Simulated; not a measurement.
Write the native input for the program that does the following.

```yaml
Task: relaxation of cell and atoms
Functional: r2SCAN
Potentials_or_basis: built-in PAW
Cutoff: "500 eV (not typed: the program's choice for these potentials)"
k_mesh: 6 × 6 × 6
Occupations: fermi-dirac, width 0.05 eV
Spin: no spin polarisation
```

KPbO3:

```
Pb K O
1.0
     4.36078    0.00000    0.00000
     0.00000    4.36078    0.00000
     0.00000    0.00000    4.36078
Pb K O
1 1 3
Direct
  0.50000 0.50000 0.50000
  0.00000 0.00000 0.00000
  0.00000 0.50000 0.50000
  0.50000 0.00000 0.50000
  0.50000 0.50000 0.00000
```

The cell comes from a database or a generator and needn't be the stable form of this composition.

One way to write it, as run:

input.yaml

```yaml
crystal:
  lattice:
    - [4.360784, 0.0, 0.0]
    - [0.0, 4.360784, 0.0]
    - [0.0, 0.0, 4.360784]
  atoms:
    - { symbol: Pb, position: [0.5, 0.5, 0.5] }
    - { symbol: K, position: [0.0, 0.0, 0.0] }
    - { symbol: O, position: [0.0, 0.5, 0.5] }
    - { symbol: O, position: [0.5, 0.0, 0.5] }
    - { symbol: O, position: [0.5, 0.5, 0.0] }
hamiltonian:
  xc: r2scan
  pseudopotentials: { kind: paw }
kpoints:
  mp_grid: { grid: [6, 6, 6] }
scf:
  occupations: { method: fermi_dirac, width: 0.05 }
output:
  forces: true
  stress: true
  eigenvalues: true
  write_density: true
  write_potential: true
  elf: true
  volumetric_format: npy
relax:
  f_tol: 0.01
  max_steps: 40
  cell: { stress_tol: 0.05 }
```

Potentials or basis: built-in PAW.

The run is started by

```sh
$ dft run input.yaml --threads 2 --pin off --max-ram 5632MiB --backend cpu --events-out ev --progress --plain --runs-dir out
```

Results of the run:

The relaxed volume is 15.51 Å³/atom, the relaxed cell is a = 4.265 Å, b = 4.265 Å, c = 4.265 Å, α = 90.00°, β = 90.00°, γ = 90.00° and the space group after relaxing (to 0.05 Å) is Pm-3m (No. 221). The energy gained by relaxing is 19.0 meV/atom, the ionic steps are 4 and the pressure after relaxing is 0.0 GPa. The band gap on the k mesh is none (metal or under the smearing width).

Caveat: the plane-wave basis is chosen anew once the cell has moved, so the energies of steps on either side of that aren't comparable; an odd number of electrons without spin polarisation forces a metal; a magnetic or distorted state may lie lower; the PAW data sets come from PBE, with cores solved anew for the run's functional, which leaves a small shift of forces and pressure.

It took 16 s on 2 threads of Arm Neoverse V1, on a shared host, peak memory 0.54 GiB.
